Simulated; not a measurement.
# YCo4B: a trial structure relaxed, part 3 of 4

Aim: relax YCo4B from this start, structure listed in a database for this formula (P-6m2, No. 187), and see where it ends.

DFT PBEsol, scalar-relativistic, plane waves, PAW. The steps go on from the part before.

### 4 The relaxation

input.yaml

```yaml
crystal:
  lattice:
    - [4.909204108, 0.0, 0.0]
    - [-2.454602054, 4.2514954699, 0.0]
    - [0.0, 0.0, 3.4587430815]
  atoms:
    - { symbol: "Y", position: [0.6666666667, 0.3333333333, 0.0] }
    - { symbol: Co, position: [0.6835308607, 0.8417654304, 0.5], spin: 1.2 }
    - { symbol: Co, position: [0.1582345696, 0.8417654304, 0.5], spin: 1.2 }
    - { symbol: Co, position: [0.1582345696, 0.3164691393, 0.5], spin: 1.2 }
    - { symbol: Co, position: [0.3333333333, 0.6666666667, 0.0], spin: 1.2 }
    - { symbol: B, position: [0.0, 0.0, 0.0] }
basis:
  ecutwfc: 420
kpoints:
  mp_grid: { grid: [12, 12, 12] }
hamiltonian:
  xc: pbesol
scf:
  occupations: { method: gaussian, width: 0.1 }
output:
  forces: true
  stress: true
  eigenvalues: true
  populations: true
magnetization:
  spin_polarized: true
relax:
  adjacent_minimum: "off"
  f_tol: 0.01
  max_steps: 80
  cell: { stress_tol: 0.05 }
```

On the command line:

```bash
$ dft run input.yaml --threads 1 --pin off --max-ram 2560MiB --backend cpu --events-out ev --progress --plain --runs-dir out
```

Standard output:

```text
Warning: RAYON_NUM_THREADS=1 ignored (pool sized by the plan → 1); use --threads N
Engine: dft, aarch64-unknown-linux-gnu
Pseudopotentials: kind: paw
Pseudopotential: Y, paw, valence charge 11, recommended cutoff 420 eV (normal), Y.paw
Pseudopotential: Co, paw, valence charge 17, recommended cutoff 420 eV (normal), Co.paw
Pseudopotential: B, paw, valence charge 3, recommended cutoff 420 eV (normal), B.paw
Functional definition: PBEsol
  exchange = pbesol_x
  correlation = pbesol_c
Crystal: 6 atoms, lattice volume = 72.189 Å³
Basis set: ecut = 420 eV, 1373 PW (Γ), exchange–correlation on 72×72×48 points (8 copies of the dense FFT grid, shifted against one another)
Bands: 53, of which v1, the nominal top of the filled ones, is band 41 counted from 1 (40 counted from 0)
Symmetry: 12 space group operations
Space group: P-6m2 (ITA 187), of the structure as read, at distance tolerance 4.2e-5 Å
Magnetic group: BNS 187.209 (UNI 1439), of the structure as read, at distance tolerance 4.2e-5 Å
k-points: 133 of 1728 (time reversal used)
Non-local potential: Y, projectors of the file, l = 0: 3, l = 1: 2, l = 2: 2, l = 3: 1
Non-local potential: Co, projectors of the file, l = 0: 3, l = 1: 2, l = 2: 3, l = 3: 1
Non-local potential: B, projectors of the file, l = 0: 2, l = 1: 2, l = 2: 1
PAW form: soft (Blöchl's): semilocal exchange-correlation on the pseudo side does not see the compensation charge
PAW frozen core: Y, regenerated for the run's functional, and the local potential with it (the file was generated under x = pbe(κ = 0.804, μ = 0.2195149727645171), c = pbe(β = 0.06672455060314922))
PAW frozen core: Co, regenerated for the run's functional, and the local potential with it (the file was generated under x = pbe(κ = 0.804, μ = 0.2195149727645171), c = pbe(β = 0.06672455060314922))
PAW frozen core: B, regenerated for the run's functional, and the local potential with it (the file was generated under x = pbe(κ = 0.804, μ = 0.2195149727645171), c = pbe(β = 0.06672455060314922))
PAW one-centre angular grid: Y, 590 points (default); XC on 64 Gauss nodes
PAW one-centre angular grid: Co, 590 points (default); XC on 64 Gauss nodes
PAW one-centre angular grid: B, 110 points (default); XC on 64 Gauss nodes
Initial density: superposition of atomic densities (chi_scale 0.1, normalization cell, long waves kept (reshape's long-wave potential 0.00 eV rms))
Starting moments: Σ|m| = 4.8 μB on 4 of 6 sites
Initial wavefunctions: pseudopotential atomic-orbital guess
Functional: x = pbesol(κ = 0.804, μ = 0.12345679012345678), c = pbesol(β = 0.046)
SCF iter   1: F=—  HF=-24324.541276 eV  |F-HF|=—  |Δ(HF+E_count)|=         —  Δρ=1.20e-1 (↑1.06e-1 ↓1.20e-1)  dr2=2.44e1  dr2_m=1.78e-1  M=4.283 μB ∫|m|=4.813 μB  β_m=0.30  ethr=3.10e-3  ⟨swp⟩=5.7  Hψ=43371  notcnv=0  defer=130
Mixer restart at iter 1: flushing history
preconditioner: auto → Kerker (q_TF=auto, 2.787 Å⁻¹)  [metal: Δε(μ)=0.001 eV  Ē_g=8.647 eV  σ=0.100 eV  W_gap=0.01  n_scr=26 (ndim 8)  ℏωp=30.3 eV  f_vac=0.000  D(μ)=5.91/eV (n_scr^D=58)]
spin=Collinear: Kerker preconditioning applied to the charge; magnetization (m = ρ↑ − ρ↓) channel mixes plain (no charge-response kernel on spin).
SCF iter   2: F=—  HF=-24316.465390 eV  |F-HF|=—  |Δ(HF+E_count)|=    8.08e0  Δρ=3.14e-2 (↑1.79e-2 ↓3.14e-2)  dr2=5.69e-1  dr2_m=2.74e-1  M=4.538 μB ∫|m|=5.094 μB  β_m=0.32  ethr=3.10e-3  ⟨swp⟩=2.9  Hψ=30404  notcnv=0  defer=1141
SCF iter   3: F=—  HF=-24317.539112 eV  |F-HF|=—  |Δ(HF+E_count)|=    1.07e0  Δρ=2.47e-2 (↑2.47e-2 ↓1.45e-2)  dr2=2.41e-1  dr2_m=1.71e-1  M=4.540 μB ∫|m|=5.148 μB  β_m=0.62  ethr=6.95e-4  ⟨swp⟩=3.0  Hψ=23287  notcnv=0  defer=1151
SCF iter   4: F=—  HF=-24319.890012 eV  |F-HF|=—  |Δ(HF+E_count)|=         —  Δρ=3.21e-2 (↑3.01e-2 ↓3.21e-2)  dr2=1.77e0  dr2_m=1.22e-1  M=4.287 μB ∫|m|=4.991 μB  β_m=0.62  ethr=2.94e-4  ⟨swp⟩=2.0  Hψ=21505  notcnv=0  defer=1151
Mixer restart at iter 4: flushing history
SCF iter   5: F=—  HF=-24320.951972 eV  |F-HF|=—  |Δ(HF+E_count)|=    1.06e0  Δρ=2.16e-2 (↑2.16e-2 ↓9.69e-3)  dr2=2.78e-1  dr2_m=6.08e-2  M=4.078 μB ∫|m|=4.815 μB  β_m=0.56  ethr=2.94e-4  ⟨swp⟩=3.0  Hψ=29006  notcnv=0  defer=1150
SCF iter   6: F=—  HF=-24320.786062 eV  |F-HF|=—  |Δ(HF+E_count)|=   1.66e-1  Δρ=1.49e-2 (↑5.39e-3 ↓1.49e-2)  dr2=3.70e-1  dr2_m=3.50e-2  M=3.986 μB ∫|m|=4.750 μB  β_m=0.78  ethr=2.94e-4  ⟨swp⟩=2.0  Hψ=27352  notcnv=0  defer=1134
SCF iter   7: F=—  HF=-24320.806364 eV  |F-HF|=—  |Δ(HF+E_count)|=   2.03e-2  Δρ=1.12e-2 (↑1.08e-2 ↓1.12e-2)  dr2=1.80e-1  dr2_m=8.91e-3  M=3.931 μB ∫|m|=4.698 μB  β_m=0.64  ethr=2.94e-4  ⟨swp⟩=2.0  Hψ=21748  notcnv=0  defer=1134
SCF iter   8: F=—  HF=-24320.799434 eV  |F-HF|=—  |Δ(HF+E_count)|=   6.93e-3  Δρ=1.14e-2 (↑6.34e-3 ↓1.14e-2)  dr2=1.36e-1  dr2_m=6.90e-3  M=3.927 μB ∫|m|=4.701 μB  β_m=0.65  ethr=2.20e-4  ⟨swp⟩=2.0  Hψ=22454  notcnv=0  defer=1089
SCF iter   9: F=—  HF=-24320.781302 eV  |F-HF|=—  |Δ(HF+E_count)|=   1.81e-2  Δρ=5.40e-3 (↑3.42e-3 ↓5.40e-3)  dr2=3.23e-2  dr2_m=1.20e-3  M=3.916 μB ∫|m|=4.700 μB  β_m=0.82  ethr=1.66e-4  ⟨swp⟩=1.9  Hψ=15005  notcnv=0  defer=1085
SCF iter  10: F=—  HF=-24320.778804 eV  |F-HF|=—  |Δ(HF+E_count)|=   2.50e-3  Δρ=8.09e-4 (↑6.39e-4 ↓8.09e-4)  dr2=4.94e-4  dr2_m=2.28e-4  M=3.930 μB ∫|m|=4.726 μB  β_m=0.91  ethr=3.94e-5  ⟨swp⟩=2.0  Hψ=19498  notcnv=0  defer=1089
SCF iter  11: F=—  HF=-24320.778783 eV  |F-HF|=—  |Δ(HF+E_count)|=   2.09e-5  Δρ=5.13e-4 (↑1.28e-4 ↓5.13e-4)  dr2=1.17e-4  dr2_m=5.98e-5  M=3.936 μB ∫|m|=4.738 μB  β_m=0.82  ethr=6.02e-7  ⟨swp⟩=2.0  Hψ=24056  notcnv=0  defer=1089
SCF iter  12: F=—  HF=-24320.778781 eV  |F-HF|=—  |Δ(HF+E_count)|=   2.07e-6  Δρ=2.65e-4 (↑8.97e-5 ↓2.65e-4)  dr2=5.14e-5  dr2_m=1.03e-5  M=3.936 μB ∫|m|=4.739 μB  β_m=0.91  ethr=1.43e-7  ⟨swp⟩=1.9  Hψ=18455  notcnv=0  defer=1089
SCF iter  13: F=—  HF=-24320.778784 eV  |F-HF|=—  |Δ(HF+E_count)|=   3.09e-6  Δρ=6.48e-5 (↑2.00e-5 ↓6.48e-5)  dr2=4.50e-6  dr2_m=5.27e-7  M=3.936 μB ∫|m|=4.739 μB  β_m=0.95  ethr=6.27e-8  ⟨swp⟩=1.9  Hψ=17247  notcnv=0  defer=1089
SCF iter  14: F=—  HF=-24320.778784 eV  |F-HF|=—  |Δ(HF+E_count)|=   5.28e-7  Δρ=3.84e-5 (↑1.03e-5 ↓3.84e-5)  dr2=1.24e-6  dr2_m=1.43e-7  M=3.936 μB ∫|m|=4.739 μB  β_m=0.98  ethr=5.49e-9  ⟨swp⟩=2.0  Hψ=18031  notcnv=0  defer=1089
SCF iter  15: F=—  HF=-24320.778784 eV  |F-HF|=—  |Δ(HF+E_count)|=   2.47e-9  Δρ=1.28e-5 (↑1.12e-5 ↓1.28e-5)  dr2=1.94e-7  dr2_m=2.19e-8  M=3.937 μB ∫|m|=4.739 μB  β_m=0.85  ethr=1.52e-9  ⟨swp⟩=2.2  Hψ=18895  notcnv=0  defer=1089
SCF iter  16: F=—  HF=-24320.778784 eV  |F-HF|=—  |Δ(HF+E_count)|=   2.31e-8  Δρ=2.63e-6 (↑1.11e-6 ↓2.63e-6)  dr2=8.22e-9  dr2_m=4.65e-10  M=3.937 μB ∫|m|=4.739 μB  β_m=0.93  ethr=2.36e-10  ⟨swp⟩=2.0  Hψ=18515  notcnv=0  defer=1089
SCF iter  17: F=-24320.778784 eV  HF=-24320.778784 eV  |F-HF|=2.04e-8  |Δ(HF+E_count)|=  7.64e-10  Δρ=5.27e-6 (↑9.19e-7 ↓5.27e-6)  dr2=2.34e-8  dr2_m=3.27e-9  M=3.936 μB ∫|m|=4.739 μB  ethr=1.00e-11  ⟨swp⟩=6.4  Hψ=48998  notcnv=0
SCF 1 converged in 17 iterations: F = -24320.778784 eV  dr2 = 2.34e-8
relax step   1: F+E_penalty+E_count = -24320.77878423 eV  Δ(F+E_penalty+E_count) = +0.000e0 eV  max|allowed force component| = 1.705e-2 eV/Å  Δτ_max = 0.0000 Å  P = -0.177 GPa  Ω = 72.189 Å³  (17 SCF iters, dr2 threshold 1.00e-7 eV, accepted)
[... 16 lines left out ...]
relax step   2: F+E_penalty+E_count = -24320.77928936 eV  Δ(F+E_penalty+E_count) = -5.051e-4 eV  max|allowed force component| = 6.049e-3 eV/Å  Δτ_max = 0.0002 Å  P = -0.120 GPa  Ω = 72.178 Å³  energy of the carried Pulay correction = +1.001e-5 eV  (8 SCF iters, dr2 threshold 6.00e-7 eV, accepted)
[... 14 lines left out ...]
relax step   3: F+E_penalty+E_count = -24320.77965237 eV  Δ(F+E_penalty+E_count) = -3.630e-4 eV  max|allowed force component| = 3.673e-3 eV/Å  Δτ_max = 0.0009 Å  P = +0.033 GPa  Ω = 72.142 Å³  energy of the carried Pulay correction = +4.204e-5 eV  (10 SCF iters, dr2 threshold 5.78e-7 eV, accepted)
[... 14 lines left out ...]
relax step   4: F+E_penalty+E_count = -24320.77962628 eV  Δ(F+E_penalty+E_count) = +2.609e-5 eV  max|allowed force component| = 3.726e-3 eV/Å  Δτ_max = 0.0000 Å  P = +0.033 GPa  Ω = 72.142 Å³  stress off target by 3.86e-2 GPa  SCF on the basis re-selected at this cell (its energy is not comparable with the rows above)  (10 SCF iters)
basis re-selected at this cell: Δ(F+E_penalty+E_count) = +2.609e-5 eV, ΔP = +0.001 GPa vs the last step (what re-selecting the basis moved, of the pressure what is left beyond the Pulay correction that the steps carried, after the strain that the cell walked since its last selection, with what the two solves' SCF thresholds leave and, on support functions, any second-order correction that the steps lacked; it is no measure of the basis error at this ecutwfc). This SCF's stress stands 3.86e-2 GPa from its target on what of the cell is left free (relax.cell.stress_tol is 5.00e-2 GPa) and its largest allowed force component is 3.73e-3 eV/Å (relax.f_tol is 1.00e-2 eV/Å): within both
SCF converged after 10 iterations
Magnetization: 3.9281 μB (42.9641 up, 39.0359 down)
Absolute magnetization: 4.7281 μB (∫|ρ↑−ρ↓|, with the PAW one-centre terms)
Spin contamination: 0.1300 ħ² per cell (⟨S²⟩ above its minimum at these occupations)
Per-site moments (μB) at R_I (Å): [(-0.11390894906754458, 1.1714246647897673), (0.9293368173396961, 0.9016805750737472), (0.929336817339696, 0.9016805750737472), (0.9293368173396964, 0.9016805750737472), (1.4722683856136065, 0.9399587763833116), (-0.022954177255248908, 0.9016805750737472)]
Free energy (F): -24320.779626 eV
Harris-Foulkes:  -24320.779626 eV  (|F-HF|=7.28e-12)
Internal energy: -24320.748642 eV  (E = F + TS)
E sigma→0 (E₀):  -24320.764134 eV
Entropy (-TS):   -0.030984 eV (-5.164 meV/atom)
Fermi energy:    16.470773 eV
--- Per-component energies (eV) ---
  E_band       = -1125.769098
  E_kinetic    = 2181.569646
  E_local      = -14459.045088  (includes V_loc(G=0)·N_el)
  E_nonlocal   = 1884.214617
  E_hartree    = 6169.374723
  E_xc         = -839.328341
  E_vxc        = -1060.568115  (∫ρ·V_xc dr)
  E_paw        = -8781.054625  (= ΣΔE_a)
  E_vpaw       = -2010.689299  (= ΣTr[D̂ρ^β])
  E_aug_tail   = 0.000185  (compensation charges beyond the density's cutoff)
  E_ewald      = -10477.396920
  E_core_change = 0.917161  (= ΣΔE_core)
  E_smearing   = -0.030984  (= −TS)
  E_closure    = -0.000000  (closes the sum)
  Σ components = -24320.779626   (vs F -24320.779626, Δ=0.00e0)
--- Forces (eV/Å), atoms counted from 1 ---
  atom   1  Y      0.00000000    -0.00000000     0.00000000
  atom   2  Co    -0.00322689    -0.00186305    -0.00000000
  atom   3  Co     0.00322689    -0.00186305     0.00000000
  atom   4  Co    -0.00000000     0.00372609    -0.00000000
  atom   5  Co     0.00000000    -0.00000000    -0.00000000
  atom   6  B      0.00000000     0.00000000     0.00000000
  max |Σ_I F_I| component: 3.41e-17 eV/Å
--- Stress (GPa, compression-positive) ---
        0.038636      -0.000000      -0.000000
       -0.000000       0.038636      -0.000000
       -0.000000      -0.000000       0.023104
  P = ⅓ Tr σ = 0.0335 GPa (0.335 kbar)
--- Band table (eV; the first three rows and the last of 266) ---
  k-point 0 ↑: bands = ["-79.2799", "-78.7026", "-78.6665", "-78.6665", "-42.8608", "-42.6535", "-42.6535", "-42.4576", "-42.1936", "-42.1936", "-42.0868", "-42.0868", "-42.0743", "-41.9232", "-41.9232", "-41.8350", "-24.9766", "-5.1250", "-5.1250", "-4.8745", "6.7365", "11.0815", "11.5563", "11.5563", "12.1060", "12.3552", "12.6910", "12.6910", "12.9291", "12.9291", "13.6879", "14.6197", "14.6197", "14.7895", "14.7895", "15.3808", "15.3866", "15.3866", "15.4147", "16.1269", "16.1269", "16.5199", "17.4490", "17.4490", "17.8211", "18.2015", "18.2015", "18.3127", "21.6366", "21.6366", "23.7253", "23.7253", "25.1405"]
[... 3 lines left out ...]
--- Relaxed structure (3 steps of the walk, 3 accepted, 1 SCFs on fresh bases) ---
  F+E_penalty+E_count = -24320.77962628 eV   max|allowed force component| = 3.726e-3 eV/Å   (the final SCF, on the basis selected at the relaxed cell)
  cell:  # Å, volume = 72.1420 Å³
    - [4.918707967649014, -6.055220127889476e-34, 2.338237170927499e-19]
    - [-2.459353983824507, 4.259726053780973, -1.1691185854637415e-19]
    - [1.647387531649761e-19, 6.399240160990345e-34, 3.443144199535417]
  atoms:
    - { symbol: Y, position: [0.6666666666666666, 0.33333333333333326, -1.8055593228630336e-35] }
    - { symbol: Co, position: [0.6837907024059768, 0.8418953512029883, 0.5000000000000001] }
    - { symbol: Co, position: [0.15810464879701147, 0.8418953512029883, 0.5000000000000001] }
    - { symbol: Co, position: [0.1581046487970115, 0.316209297594023, 0.5000000000000001] }
    - { symbol: Co, position: [0.33333333333333326, 0.6666666666666665, 2.1883529569090675e-35] }
    - { symbol: B, position: [1.1962757380680176e-20, -2.6727591335603023e-17, -4.839630802658499e-35] }
--- Löwdin populations: 6 sites ---
  site symbol       q [e]    m [muB]
     0      Y     10.9692    -0.2505
     1     Co     16.6039     0.9450
     2     Co     16.6039     0.9450
     3     Co     16.6039     0.9450
     4     Co     16.6215     1.4964
     5      B      3.9024    -0.0567
  spilling = 0.008479 (of n_electrons = 82.000000)
```

Wall time 9 min (1 thread of Arm Neoverse V2, shared host); peak memory 0.92 GiB.

Step by step:

```
step  energy from step 1 (eV/cell)  largest force component (eV/Å)  pressure (GPa)  volume (Å³)
   1                        0.0000                          0.0170           -0.18        72.19
   2                       -0.0005                          0.0060           -0.12        72.18
   3                       -0.0009                          0.0037            0.03        72.14
   4                       -0.0008                          0.0037            0.03        72.14
```

Step 1 is the start. Step 4 repeats the geometry before it on a plane-wave basis chosen anew for that cell, so its energy need not be comparable with the rows above.

|  | before | after | change |
| --- | --- | --- | --- |
| a (Å) | 4.909 | 4.919 | +0.2 % |
| b (Å) | 4.909 | 4.919 | +0.2 % |
| c (Å) | 3.459 | 3.443 | -0.5 % |
| volume (Å³/atom) | 12.03 | 12.02 | -0.1 % |
| shortest distance (Å) | 2.191 | 2.186 | -0.2 % |
| space group (0.01 Å) | P-6m2 | P-6m2 | same |

Forces and stress were held to the start's 12 operations: a distortion of lower symmetry was not tested.

By site:

| atom | moment in the atom's sphere (μB) | Löwdin electrons |
| --- | --- | --- |
| Y1 | -0.11 | 10.97 |
| Co2 | 0.93 | 16.60 |
| Co3 | 0.93 | 16.60 |
| Co4 | 0.93 | 16.60 |
| Co5 | 1.47 | 16.62 |
| B6 | -0.02 | 3.90 |

The Löwdin counts miss 0.70 of the 82 electrons, which the atomic orbitals do not span, so they are no charges.

(Continued in part 4 of 4.)
